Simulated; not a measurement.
# Se: stress in a strained cell, part 2 of 2

Se is deformed so: equal xx and yy strain of -3 %. What stress and forces result, by LAPW, PAW and all-electron datasets made for the crystal?

DFT PBEsol; a database cell (COD). «Crystal datasets» are all-electron PAW datasets made for this crystal. The steps go on from the part before.

## (5) All-electron PAW on datasets made for the crystal

Contents of input.yaml:

```yaml
crystal:
  lattice:
    - [5.510569866, 3.1815289955, 1.47633]
    - [-5.510569866, 3.1815289955, 1.47633]
    - [0.0, -6.3630579911, 1.47633]
  atoms:
    - { symbol: Se, position: [0.28066, 0.16251, 0.91818] }
    - { symbol: Se, position: [0.91818, 0.28066, 0.16251] }
    - { symbol: Se, position: [0.16251, 0.91818, 0.28066] }
    - { symbol: Se, position: [0.71934, 0.83749, 0.08182] }
    - { symbol: Se, position: [0.08182, 0.71934, 0.83749] }
    - { symbol: Se, position: [0.83749, 0.08182, 0.71934] }
kpoints:
  mp_grid: { grid: [6, 6, 6] }
scf:
  occupations: { method: fermi_dirac, width: 0.01 }
hamiltonian:
  xc: pbesol
  pseudopotentials: { kind: all_electron, datasets: crystal }
output:
  forces: true
  stress: true
  eigenvalues: true
  efg: { contact_densities: true }
```

The run is started by

```sh
$ dft run input.yaml --threads 2 --pin off --max-ram 8192MiB --backend cpu --events-out ev --progress --plain --runs-dir out
```

Output:

```text
hamiltonian.pseudopotentials.datasets: crystal makes datasets for this crystal and solves the spheres of its atoms anew in each pass: cutoff 200.0 eV, the density's 1000.0 eV; for an error of 0.50 meV an atom under PBE, 3.0 meV for the cell; an energy difference from a run of another recipe may be off by several times the error for the cell, under r2SCAN by more, where some 0.1 meV an atom stays at smaller errors; Se in spheres of 1.148 Å, 6 of its electrons in bands, 10 on its site; only band paths and densities of states list, in semicore columns, the levels of the semicore shells that are solved separately: 3d of Se
Engine: dft
Pseudopotentials: kind: all_electron
Pseudopotential: Se, paw, valence charge 16, recommended cutoff 200 eV (normal), Koelling and Harmon's equation, gaussian nucleus
Functional definition: PBEsol
  exchange = pbesol_x
  correlation = pbesol_c
Crystal: 6 atoms, lattice volume = 155.298 Å³
Basis set: ecut = 200 eV, 981 PW (Γ), exchange–correlation on 72×72×72 points (8 copies of the dense FFT grid, shifted against one another)
Bands: 24, of which v1, the nominal top of the filled ones, is band 18 counted from 1 (17 counted from 0)
Symmetry: 6 space group operations
Space group: R-3 (ITA 148), of the structure as read, at distance tolerance 5.4e-5 Å
k-points: 40 of 216
Non-local potential: Se, projectors of the file, l = 0: 1, l = 1: 1
PAW form: soft (Blöchl's): semilocal exchange-correlation on the pseudo side does not see the compensation charge
PAW one-centre angular grid: Se, 110 points (default); XC on its mesh's 1843 points in the sphere
Initial density: superposition of atomic densities (neutral atoms: chi_scale 0, normalization atom)
Initial wavefunctions: pseudopotential atomic-orbital guess
Functional: x = pbesol(κ = 0.804, μ = 0.12345679012345678), c = pbesol(β = 0.046)
iter 1 solved again at ethr=2.28e-3 eV; its pass at ethr=1.00e-1 eV (dr2=8.22e-1 eV) is discarded
SCF iter   1: F=—  HF=-396484.551455 eV  |F-HF|=—  |Δ(HF+E_count)|=         —  Δρ=2.89e-2  dr2=8.34e-1  ethr=2.28e-3  ⟨swp⟩=3.5  Hψ=5619  notcnv=0
preconditioner: auto → Resta (q_TF=auto, 2.138 Å⁻¹)  ε∞=4.7  [insulator: Δε(μ)=1.607 eV  Ē_g=9.233 eV  σ=0.010 eV  W_gap=1.00  n_scr=24 (ndim 8)  ℏωp=17.9 eV  f_vac=0.000  D(μ)=0.00/eV (n_scr^D=0)  ε∞_Penn≈4.7]
SCF iter   2: F=—  HF=-396484.382866 eV  |F-HF|=—  |Δ(HF+E_count)|=   1.69e-1  Δρ=1.54e-2  dr2=2.52e-1  ethr=2.28e-3  ⟨swp⟩=2.0  Hψ=1920  notcnv=0
iter 3 solved again at ethr=9.71e-6 eV; its pass at ethr=6.99e-4 eV (dr2=3.50e-3 eV) is discarded
SCF iter   3: F=—  HF=-396484.324884 eV  |F-HF|=—  |Δ(HF+E_count)|=   5.80e-2  Δρ=1.60e-3  dr2=3.63e-3  ethr=9.71e-6  ⟨swp⟩=4.1  Hψ=5396  notcnv=0
SCF iter   4: F=—  HF=-396484.325477 eV  |F-HF|=—  |Δ(HF+E_count)|=   5.93e-4  Δρ=7.07e-4  dr2=8.47e-4  ethr=9.71e-6  ⟨swp⟩=2.0  Hψ=1830  notcnv=0
SCF iter   5: F=—  HF=-396484.325761 eV  |F-HF|=—  |Δ(HF+E_count)|=   2.84e-4  Δρ=1.30e-4  dr2=4.19e-5  ethr=2.35e-6  ⟨swp⟩=2.0  Hψ=1770  notcnv=0
SCF iter   6: F=—  HF=-396484.325783 eV  |F-HF|=—  |Δ(HF+E_count)|=   2.17e-5  Δρ=4.22e-5  dr2=4.84e-6  ethr=1.16e-7  ⟨swp⟩=3.0  Hψ=1727  notcnv=0
SCF iter   7: F=—  HF=-396484.325787 eV  |F-HF|=—  |Δ(HF+E_count)|=   3.85e-6  Δρ=7.82e-6  dr2=2.66e-7  ethr=1.34e-8  ⟨swp⟩=3.0  Hψ=1842  notcnv=0
SCF iter   8: F=-396484.325787 eV  HF=-396484.325787 eV  |F-HF|=1.69e-8  |Δ(HF+E_count)|=   7.67e-8  Δρ=2.63e-6  dr2=2.16e-8  ethr=7.38e-10  ⟨swp⟩=3.0  Hψ=2121  notcnv=0
SCF 1 converged in 8 iterations: F = -396484.325763 eV  dr2 = 2.16e-8
  Residual-converged pass: ⟨swp⟩=3.1  Hψ=2172  notcnv=0  max |occ|·‖R‖ = 6.6e-6 eV (tolerance 6.7e-6 eV)  dr2=2.15e-8  dr2_onsite=3.46e-9  max |Δocc| = 0.0e0
SCF converged after 8 iterations
Free energy (F): -396484.325763 eV
Harris-Foulkes:  -396484.325763 eV  (|F-HF|=1.69e-8)
Internal energy: -396484.325763 eV  (E = F + TS)
E sigma→0 (E₀):  -396484.325763 eV
Past the cutoff: the bands carry plane waves up to 1.75 times it, of which those up to 1.5 times it add -0.000737 eV an atom, each by itself; the spheres take 0.000107 eV an atom off the energy for waves past 1.75 times it
By the cutoff:   a pressure is off by up to 0.005 GPa (1.2 times the spheres' own share and the shells' term, over an atom's volume, and 0.004 GPa: a bound that held against runs at twice the plane waves)
Past the cutoffs: a stress includes 0.0018 GPa for waves and charges beyond them, in addition to the slope of what the spheres take
In the spheres:  the bands' charges fall short by 2.1e-7 e at most (sound up to 1e-3), those of shells solved beside the bands by 4.8e-8 e (sound up to 5e-4)
Fermi energy:    8.424084 eV
--- Per-component energies (eV) ---
  The terms above E_closure are by the made datasets' own strengths, without shells solved beside the bands.
--- Forces (eV/Å), atoms counted from 1 ---
  atom   1  Se     0.32544937     0.92136975     0.77577423
  atom   2  Se    -0.96065430    -0.17883746     0.77577423
  atom   3  Se     0.63520493    -0.74253230     0.77577423
  atom   4  Se    -0.32544937    -0.92136975    -0.77577423
  atom   5  Se     0.96065430     0.17883746    -0.77577423
  atom   6  Se    -0.63520493     0.74253230    -0.77577423
  max |Σ_I F_I| component: 2.22e-16 eV/Å
--- Stress (GPa, compression-positive) ---
        5.646262       0.000000      -0.000000
       -0.000000       5.646262       0.000000
       -0.000000       0.000000       2.728760
  P = ⅓ Tr σ = 4.6738 GPa (46.738 kbar)
  It holds what live shells' own plane waves past their cutoff add
--- PAW observables at the nuclei: V_zz in 10²¹ V/m², potentials from the cell's mean, atoms counted from 1 ---
  atom   1  Se V_zz =   -54.713818   η = 0.3148   by run symmetry: allowed
            electrostatic potential = -4706.463910 V   contact ρ = 262484.140107 e/Å³
  atom   2  Se V_zz =   -54.713818   η = 0.3148   by run symmetry: allowed
            electrostatic potential = -4706.463910 V   contact ρ = 262484.140106 e/Å³
  atom   3  Se V_zz =   -54.713818   η = 0.3148   by run symmetry: allowed
            electrostatic potential = -4706.463910 V   contact ρ = 262484.140104 e/Å³
  atom   4  Se V_zz =   -54.713818   η = 0.3148   by run symmetry: allowed
            electrostatic potential = -4706.463910 V   contact ρ = 262484.140107 e/Å³
  atom   5  Se V_zz =   -54.713818   η = 0.3148   by run symmetry: allowed
            electrostatic potential = -4706.463910 V   contact ρ = 262484.140106 e/Å³
  atom   6  Se V_zz =   -54.713818   η = 0.3148   by run symmetry: allowed
            electrostatic potential = -4706.463910 V   contact ρ = 262484.140104 e/Å³
--- Band table (eV; the first three rows and the last of 40) ---
  k-point 0: bands = ["-8.5377", "-6.6000", "-6.6000", "-4.1578", "-4.1578", "-2.3106", "1.7041", "2.5984", "3.1021", "3.1021", "4.9566", "4.9566", "5.3709", "6.2750", "6.9946", "6.9946", "7.0400", "7.0400", "9.8075", "9.8075", "10.6874"]
  k-point 1: bands = ["-8.4596", "-6.6630", "-6.6104", "-4.1660", "-4.0541", "-2.3478", "1.8355", "2.4973", "2.8332", "2.9758", "4.5819", "4.9608", "4.9920", "6.6590", "6.8047", "6.8543", "7.2914", "7.4229", "9.4823", "9.7439", "10.3076"]
  k-point 2: bands = ["-8.2823", "-6.8006", "-6.6319", "-4.1791", "-3.8394", "-2.4709", "1.9128", "2.3239", "2.8323", "2.9597", "3.7452", "4.6134", "4.8009", "6.2678", "6.8987", "6.9663", "7.3184", "7.4272", "9.7265", "9.7886", "10.1285"]
  k-point 39: bands = ["-7.9952", "-6.8885", "-6.8885", "-4.2268", "-4.2268", "-1.6567", "2.1225", "2.5403", "2.5403", "3.4739", "3.9692", "3.9692", "4.2434", "6.2076", "6.2076", "6.4527", "6.4527", "7.7032", "9.3844", "9.3844", "9.6904"]
```

It took 3.2 s on 2 threads of AMD EPYC 9R45 (Zen 5), shared host; peak memory 0.73 GiB.

In short: pressure 4.67 GPa; gap on the k mesh 1.46 eV; largest force 1.248 eV/Å; Vzz Se1 -54.7 (η = 0.31) (10²¹ V/m²).

## (6) Stress and forces compared

Stress (GPa, compression positive):

| method | xx | yy | zz | yz | xz | xy |
| --- | --- | --- | --- | --- | --- | --- |
| LAPW | 5.65 | 5.65 | 2.73 | 0.00 | 0.00 | 0.00 |
| PAW | 5.65 | 5.65 | 2.74 | 0.00 | 0.00 | 0.00 |
| crystal datasets | 5.65 | 5.65 | 2.73 | 0.00 | 0.00 | 0.00 |

Forces (eV/Å):

| atom | LAPW x | LAPW y | LAPW z | PAW x | PAW y | PAW z | crystal datasets x | crystal datasets y | crystal datasets z |
| --- | --- | --- | --- | --- | --- | --- | --- | --- | --- |
| Se1 | 0.325 | 0.921 | 0.775 | 0.327 | 0.923 | 0.780 | 0.325 | 0.921 | 0.776 |
| Se2 | -0.960 | -0.179 | 0.775 | -0.963 | -0.179 | 0.780 | -0.961 | -0.179 | 0.776 |
| Se3 | 0.635 | -0.742 | 0.775 | 0.636 | -0.745 | 0.780 | 0.635 | -0.743 | 0.776 |
| Se4 | -0.325 | -0.921 | -0.775 | -0.327 | -0.923 | -0.780 | -0.325 | -0.921 | -0.776 |
| Se5 | 0.960 | 0.179 | -0.775 | 0.963 | 0.179 | -0.780 | 0.961 | 0.179 | -0.776 |
| Se6 | -0.635 | 0.742 | -0.775 | -0.636 | 0.745 | -0.780 | -0.635 | 0.743 | -0.776 |

```
          method  pressure (GPa)  gap on the k mesh (eV)  largest force (eV/Å)  Vzz Se1 (10²¹ V/m²)  SCF cycles, all passes
            LAPW            4.68                    1.46                 1.247                    –                       9
             PAW            4.68                    1.45                 1.252               -54.26                       6
crystal datasets            4.67                    1.46                 1.248               -54.71                       8
```

## (7) Summary of results

The summary covers parts 1 to 2.

| quantity | value |
| --- | --- |
| pressure | LAPW 4.68, PAW 4.68, crystal datasets 4.67 GPa |
| largest shear or deviatoric stress (LAPW) | 1.94 GPa |

In words: The largest part of the stress beyond the pressure is 1.94 GPa in size, in the zz component; the atoms are carried along and not relaxed. No run of the undeformed cell stands beside it, so the pressure holds what the given cell had before the change. PAW: stress within 0.01 GPa of LAPW, forces within 4 meV/Å. Crystal datasets: stress within 0.01 GPa of LAPW, forces within 1 meV/Å.
